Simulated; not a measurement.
# H2S on CdTe (111), part 3 of 4

The task, for CdTe: adsorb H2S from several starts and take the binding apart.

DFT PBE+D3(BJ), scalar-relativistic, plane waves, PAW.

## Step 4: The lowest end once more, with its density

The COD entry's cell or inner coordinates are ideal or old and differ from later refinements, so a difference from it is no clean test against experiment.

File input.yaml:

```yaml
crystal:
  lattice:
    - [9.2158675489, 0.0, 0.0]
    - [-4.6079337744, 7.9811754152, 0.0]
    - [0.0, 0.0, 23.679652715]
  atoms:
    - { symbol: Te, position: [0.5, 0.0, 0.3378427926] }
    - { symbol: Te, position: [0.5, 0.5, 0.3378427926] }
    - { symbol: Te, position: [0.0, 0.0, 0.3378427926] }
    - { symbol: Te, position: [0.0, 0.5, 0.3378427926] }
    - { symbol: Cd, position: [0.1666666667, 0.8333333333, 0.3775642595] }
    - { symbol: Cd, position: [0.1666666667, 0.3333333333, 0.3775642595] }
    - { symbol: Cd, position: [0.6666666667, 0.8333333333, 0.3775642595] }
    - { symbol: Cd, position: [0.6666666667, 0.3333333333, 0.3775642595] }
    - { symbol: Te, position: [0.5003299918, 0.7500222471, 0.504250566] }
    - { symbol: Te, position: [0.5111009362, 0.2549754464, 0.5042423601] }
    - { symbol: Te, position: [-0.0008736031, 0.7484539349, 0.5023537167] }
    - { symbol: Te, position: [-0.0011676364, 0.2522319867, 0.5025022033] }
    - { symbol: Cd, position: [0.1674247072, 0.5842505542, 0.4628168263] }
    - { symbol: Cd, position: [0.1723486528, 0.0871608265, 0.4710430867] }
    - { symbol: Cd, position: [0.664615164, 0.5839329728, 0.4621627484] }
    - { symbol: Cd, position: [0.6651551246, 0.0802603566, 0.4618598859] }
    - { symbol: S, position: [0.1890967486, 0.1102679178, 0.6238080725] }
    - { symbol: H, position: [0.235503487, -0.0059948563, 0.6320786384] }
    - { symbol: H, position: [0.026093081, -0.0094807459, 0.6197141168] }
basis:
  ecutwfc: 420
kpoints:
  mp_grid: { grid: [2, 2, 1] }
hamiltonian:
  xc: pbe
  dispersion: d3bj
scf:
  occupations: { method: gaussian, width: 0.05 }
output:
  forces: true
  eigenvalues: true
  write_density: true
  volumetric_format: npy
efield:
  axis: 3
  dipole_correction: true
  ramp_width: 0.04
```

Launch:

```console
dft run input.yaml --threads 4 --pin off --max-ram 10240MiB --backend cpu --events-out ev --progress --plain --runs-dir out
```

Output:

```text
[... 40 lines left out ...]
SCF 1 converged in 8 iterations: F = -122818.191802 eV  dr2 = 5.91e-8
SCF converged after 8 iterations
Free energy (F): -122818.191802 eV
Harris-Foulkes:  -122818.191802 eV  (|F-HF|=4.11e-8)
Internal energy: -122818.191802 eV  (E = F + TS)
E sigma→0 (E₀):  -122818.191802 eV
Fermi energy:    -0.544577 eV
Dipole field:    D = 0.008048 V/Å  (p = 0.077465 e·Å, saw-weighted, corrected)
Work function:   Φ+ = 4.5877 eV   Φ− = 4.7783 eV
Levels:          The Fermi level and band energies are counted from a zero that moves with the ramp; work functions are not
--- Per-component energies (eV) ---
  E_band       = -8856.143571
  E_kinetic    = 5611.730440
  E_local      = -279101.802711  (includes V_loc(G=0)·N_el)
  E_nonlocal   = -2183.840546
  E_hartree    = 138446.491319
  E_xc         = -2519.434916
  E_vxc        = -2711.167448  (∫ρ·V_xc dr)
  E_paw        = -70566.125225  (= ΣΔE_a)
  E_vpaw       = -7367.367236  (= ΣTr[D̂ρ^β])
  E_aug_tail   = -0.003677  (compensation charges beyond the density's cutoff)
  E_efield     = 0.000312  (sawtooth field / dipole correction)
  E_vefield    = 3.308113  (∫n·V_field dr)
  E_ewald      = 87499.290607
  E_disp       = -4.497404  (pairwise vdW)
  E_smearing   = -0.000000  (= −TS)
  E_closure    = 0.000000  (closes the sum)
  Σ components = -122818.191802   (vs F -122818.191802, Δ=0.00e0)
--- Forces (eV/Å), atoms counted from 1 ---
  atom   1  Te     0.03962711     0.01158140     0.01389719
  atom   2  Te     0.03297658     0.03103376     0.02283183
  atom   3  Te     0.05025343     0.02919434     0.03411227
  atom   4  Te     0.05566430     0.03225980    -0.01713492
  atom   5  Cd    -0.16980977     0.08600500     0.01115371
  atom   6  Cd    -0.01786865    -0.18258314     0.01547997
  atom   7  Cd     0.03316363     0.01036161    -0.08520503
  atom   8  Cd    -0.01768326    -0.01197708     0.01625523
  atom   9  Te    -0.00608404     0.00378220     0.00146238
  atom  10  Te    -0.00096804     0.00334989     0.00107467
  atom  11  Te    -0.00120373    -0.01074628     0.00406672
  atom  12  Te     0.00093727    -0.01084359     0.00235230
  atom  13  Cd     0.00428718    -0.00270146    -0.00262460
  atom  14  Cd     0.00566855     0.00551989    -0.01327968
  atom  15  Cd    -0.00403571     0.00527869    -0.00620284
  atom  16  Cd    -0.00164228    -0.00036398    -0.00415275
  atom  17  S     -0.00492732     0.02988115     0.00445818
  atom  18  H      0.01914755    -0.01303580     0.00340982
  atom  19  H     -0.01747816    -0.01598581    -0.00195754
  max |Σ_I F_I| component: 2.46e-5 eV/Å
--- Band table (eV) ---
  k-point 0: bands = ["-103.4530", "-103.4514", "-103.4461", "-103.4353", "-103.4245", "-103.3792", "-103.3789", "-103.3787", "-64.5382", "-64.5371", "-64.5326", "-64.5230", "-64.5151", "-64.5134", "-64.5103", "-64.5029", "-64.4946", "-64.4882", "-64.4880", "-64.4848", "-64.4819", "-64.4681", "-64.4678", "-64.4660", "-64.4642", "-64.4610", "-64.4379", "-64.4342", "-64.4327", "-64.4187", "-64.4171", "-64.4169", "-37.1086", "-37.1073", "-37.0990", "-37.0989", "-37.0980", "-37.0978", "-37.0974", "-37.0960", "-37.0908", "-37.0903", "-37.0845", "-37.0841", "-37.0790", "-37.0692", "-37.0679", "-37.0673", "-37.0546", "-37.0533", "-37.0520", "-37.0475", "-37.0418", "-37.0416", "-37.0317", "-37.0314", "-37.0305", "-37.0298", "-37.0290", "-37.0282", "-37.0236", "-37.0183", "-37.0166", "-37.0119", "-37.0104", "-36.9826", "-36.9822", "-36.9556", "-36.9538", "-36.9160", "-36.8858", "-36.8823", "-14.7740", "-12.0586", "-11.7632", "-11.7006", "-11.6586", "-11.6530", "-11.6488", "-11.6217", "-11.5100", "-9.7892", "-9.7112", "-9.6579", "-9.6215", "-9.6182", "-9.5810", "-9.5577", "-9.5412", "-9.5173", "-9.5046", "-9.4770", "-9.4548", "-9.4344", "-9.4256", "-9.4114", "-9.3809", "-9.3760", "-9.3678", "-9.3564", "-9.3511", "-9.3403", "-9.3098", "-9.2939", "-9.2780", "-9.2322", "-9.1977", "-9.1775", "-9.1727", "-9.1643", "-9.1568", "-9.1346", "-9.1105", "-9.0604", "-9.0345", "-9.0321", "-8.9533", "-8.9400", "-8.9296", "-8.9023", "-8.7094", "-7.1467", "-6.0091", "-5.4355", "-5.3539", "-5.2988", "-5.2774", "-5.2332", "-4.8779", "-4.5466", "-3.1603", "-2.8960", "-2.7954", "-2.6569", "-2.6375", "-2.6348", "-2.4992", "-2.3186", "-2.3103", "-2.2690", "-2.1440", "-1.9749", "-1.7573", "-1.7550", "-1.5642", "-1.5121", "-1.3618", "-1.1944", "0.1052", "0.2288", "0.2889", "0.8365", "0.8704", "0.9025", "0.9234", "1.0114", "1.9823", "2.7019", "2.7541", "2.8333", "2.9013", "2.9146", "2.9899", "3.2214", "3.2771", "3.4905", "3.9793", "4.2796", "4.3706", "4.3959", "4.7523", "4.7980", "4.9603", "5.0102", "5.0412", "5.0824", "5.1087", "5.1217"]
  k-point 1: bands = ["-103.4530", "-103.4514", "-103.4461", "-103.4353", "-103.4245", "-103.3792", "-103.3789", "-103.3787", "-64.5382", "-64.5371", "-64.5326", "-64.5228", "-64.5151", "-64.5147", "-64.5084", "-64.5040", "-64.4943", "-64.4882", "-64.4881", "-64.4848", "-64.4819", "-64.4680", "-64.4678", "-64.4663", "-64.4641", "-64.4610", "-64.4379", "-64.4342", "-64.4327", "-64.4187", "-64.4171", "-64.4169", "-37.1086", "-37.1073", "-37.0990", "-37.0989", "-37.0980", "-37.0978", "-37.0974", "-37.0960", "-37.0908", "-37.0903", "-37.0845", "-37.0841", "-37.0790", "-37.0692", "-37.0679", "-37.0673", "-37.0546", "-37.0533", "-37.0520", "-37.0475", "-37.0418", "-37.0416", "-37.0317", "-37.0314", "-37.0305", "-37.0298", "-37.0290", "-37.0282", "-37.0236", "-37.0183", "-37.0166", "-37.0119", "-37.0104", "-36.9826", "-36.9822", "-36.9556", "-36.9538", "-36.9160", "-36.8858", "-36.8823", "-14.7739", "-11.8748", "-11.8529", "-11.6946", "-11.6915", "-11.6802", "-11.6694", "-11.6243", "-11.5275", "-9.7048", "-9.6866", "-9.6612", "-9.6129", "-9.5953", "-9.5781", "-9.5721", "-9.5631", "-9.5365", "-9.5145", "-9.5074", "-9.4934", "-9.4658", "-9.4489", "-9.4428", "-9.4391", "-9.4175", "-9.3883", "-9.3681", "-9.3589", "-9.2920", "-9.2862", "-9.2295", "-9.2195", "-9.2153", "-9.2108", "-9.1943", "-9.1880", "-9.1586", "-9.1553", "-9.1192", "-9.1166", "-9.1006", "-9.0955", "-9.0348", "-9.0231", "-8.9191", "-8.9112", "-8.8428", "-8.8358", "-7.1452", "-5.5648", "-5.5467", "-5.3245", "-4.8130", "-4.7561", "-4.6946", "-4.6501", "-4.0146", "-3.9474", "-3.2989", "-3.2748", "-3.2240", "-3.2125", "-2.9670", "-2.7398", "-2.6689", "-2.6074", "-2.2267", "-2.1084", "-2.0997", "-2.0197", "-2.0013", "-1.7526", "-1.6834", "-1.6473", "-1.6143", "0.7911", "0.8874", "0.9326", "0.9876", "1.2280", "1.3018", "1.9830", "2.0137", "2.8945", "2.9476", "3.0718", "3.1182", "3.2537", "3.5126", "3.5447", "3.6092", "3.6809", "3.7472", "3.9524", "4.1273", "4.1573", "4.2677", "4.3537", "4.5042", "4.5523", "4.5989", "4.6683", "4.7157", "4.8102", "4.8373"]
  k-point 2: bands = ["-103.4530", "-103.4514", "-103.4461", "-103.4353", "-103.4245", "-103.3792", "-103.3789", "-103.3787", "-64.5382", "-64.5371", "-64.5326", "-64.5230", "-64.5151", "-64.5134", "-64.5103", "-64.5029", "-64.4946", "-64.4882", "-64.4880", "-64.4848", "-64.4819", "-64.4681", "-64.4678", "-64.4660", "-64.4642", "-64.4610", "-64.4379", "-64.4343", "-64.4327", "-64.4187", "-64.4171", "-64.4169", "-37.1086", "-37.1073", "-37.0990", "-37.0989", "-37.0980", "-37.0978", "-37.0974", "-37.0960", "-37.0908", "-37.0903", "-37.0845", "-37.0841", "-37.0790", "-37.0692", "-37.0679", "-37.0673", "-37.0546", "-37.0533", "-37.0520", "-37.0475", "-37.0418", "-37.0416", "-37.0317", "-37.0314", "-37.0305", "-37.0298", "-37.0290", "-37.0282", "-37.0236", "-37.0183", "-37.0166", "-37.0119", "-37.0104", "-36.9826", "-36.9822", "-36.9556", "-36.9538", "-36.9160", "-36.8858", "-36.8823", "-14.7739", "-11.8993", "-11.8579", "-11.7129", "-11.6924", "-11.6793", "-11.6452", "-11.6095", "-11.5105", "-9.7879", "-9.7112", "-9.6381", "-9.6249", "-9.5712", "-9.5474", "-9.5400", "-9.5360", "-9.5228", "-9.5121", "-9.5005", "-9.4777", "-9.4570", "-9.4416", "-9.4256", "-9.3818", "-9.3806", "-9.3636", "-9.3515", "-9.3446", "-9.3351", "-9.3187", "-9.3083", "-9.3020", "-9.2185", "-9.2172", "-9.2082", "-9.1925", "-9.1783", "-9.1731", "-9.1051", "-9.0867", "-9.0722", "-9.0701", "-9.0548", "-9.0359", "-9.0056", "-8.9863", "-8.7749", "-8.7574", "-7.1487", "-5.3789", "-5.1864", "-5.1804", "-5.1249", "-5.0340", "-4.9732", "-4.9572", "-3.4824", "-3.4649", "-3.4579", "-3.3255", "-3.2494", "-3.1906", "-3.1814", "-3.1556", "-2.4339", "-2.4319", "-2.3639", "-2.2360", "-2.1855", "-2.0398", "-1.9919", "-1.6352", "-1.6300", "-1.6045", "-1.5325", "1.0316", "1.0845", "1.2223", "1.2634", "1.3290", "1.3559", "1.6127", "1.6326", "2.1849", "2.2611", "3.0655", "3.2110", "3.6242", "3.6793", "3.7187", "3.7837", "3.8375", "3.9102", "3.9719", "3.9964", "4.0063", "4.1395", "4.1875", "4.2558", "4.3380", "4.4258", "4.5329", "4.6390", "4.7044", "4.8574"]
  k-point 3: bands = ["-103.4530", "-103.4514", "-103.4461", "-103.4353", "-103.4245", "-103.3792", "-103.3789", "-103.3787", "-64.5382", "-64.5371", "-64.5326", "-64.5228", "-64.5151", "-64.5147", "-64.5084", "-64.5040", "-64.4943", "-64.4882", "-64.4881", "-64.4848", "-64.4819", "-64.4680", "-64.4678", "-64.4663", "-64.4641", "-64.4610", "-64.4379", "-64.4342", "-64.4327", "-64.4187", "-64.4171", "-64.4169", "-37.1086", "-37.1073", "-37.0990", "-37.0989", "-37.0980", "-37.0978", "-37.0974", "-37.0960", "-37.0908", "-37.0903", "-37.0845", "-37.0841", "-37.0790", "-37.0692", "-37.0679", "-37.0673", "-37.0546", "-37.0533", "-37.0520", "-37.0475", "-37.0418", "-37.0416", "-37.0317", "-37.0314", "-37.0305", "-37.0298", "-37.0290", "-37.0282", "-37.0236", "-37.0183", "-37.0166", "-37.0119", "-37.0104", "-36.9826", "-36.9822", "-36.9556", "-36.9538", "-36.9160", "-36.8858", "-36.8823", "-14.7739", "-11.8753", "-11.8518", "-11.6948", "-11.6897", "-11.6834", "-11.6683", "-11.6246", "-11.5274", "-9.7049", "-9.6867", "-9.6610", "-9.6127", "-9.5955", "-9.5776", "-9.5723", "-9.5629", "-9.5372", "-9.5146", "-9.5072", "-9.4936", "-9.4653", "-9.4496", "-9.4435", "-9.4373", "-9.4182", "-9.3891", "-9.3674", "-9.3593", "-9.2921", "-9.2857", "-9.2281", "-9.2208", "-9.2170", "-9.2098", "-9.1936", "-9.1885", "-9.1596", "-9.1535", "-9.1195", "-9.1168", "-9.1013", "-9.0952", "-9.0344", "-9.0235", "-8.9186", "-8.9114", "-8.8438", "-8.8349", "-7.1464", "-5.5566", "-5.5250", "-5.3338", "-4.8331", "-4.7598", "-4.7062", "-4.6520", "-4.0072", "-3.9480", "-3.2946", "-3.2691", "-3.2219", "-3.2135", "-2.9676", "-2.7445", "-2.6638", "-2.6055", "-2.2287", "-2.1062", "-2.1009", "-2.0184", "-2.0006", "-1.7530", "-1.6936", "-1.6341", "-1.6120", "0.7987", "0.8899", "0.9273", "0.9775", "1.2303", "1.2946", "1.9821", "2.0089", "2.8118", "2.9173", "3.0386", "3.2312", "3.2665", "3.5100", "3.5802", "3.6082", "3.6699", "3.7648", "3.9366", "4.1242", "4.1653", "4.3063", "4.4055", "4.4991", "4.5501", "4.5801", "4.6655", "4.7120", "4.8021", "4.8371"]
```

It took 26 s on 4 threads of Arm Neoverse V2, shared host; peak memory 5 GiB.

This gives gap on the mesh 1.30 eV; ionisation potential 5.24 eV (top face), 5.43 eV (bottom face); electron affinity 3.94 eV (top face), 4.13 eV (bottom face); dipole along +c 0.077 e·Å per cell.

Density in a lattice plane of the grid's cell (edges 9.22 and 23.68 Å, at 0.000 of the third edge), which holds Te and H. It is the smooth density of the valence electrons, not physical close to the nuclei.

Values in e/Å³, 12 rows by 6 columns:
```
 0.00  0.00  0.00  0.00  0.00  0.00
 0.00  0.00  0.00  0.00  0.00  0.00
 0.00  0.00  0.00  0.00  0.00  0.00
 0.05  0.17  0.02  0.00  0.00  0.00
 0.08  0.17  0.01  0.00  0.00  0.00
 0.08  0.50  0.04  0.08  0.29  0.04
 0.08  0.12  0.05  0.10  0.20  0.05
16.32  0.16  0.16 15.73  0.16  0.16
 0.02  0.00  0.00  0.02  0.00  0.00
 0.00  0.00  0.00  0.00  0.00  0.00
 0.00  0.00  0.00  0.00  0.00  0.00
 0.00  0.00  0.00  0.00  0.00  0.00
```
Columns run along the first of these edges and rows up along the second, over one cell in 6 and 12 even steps from the bottom left corner. Atoms in the plane (fractional): Te at (0.50, 0.34), Te at (0.00, 0.34), H at (0.24, 0.63), H at (0.03, 0.62).

(Continued in part 4 of 4.)
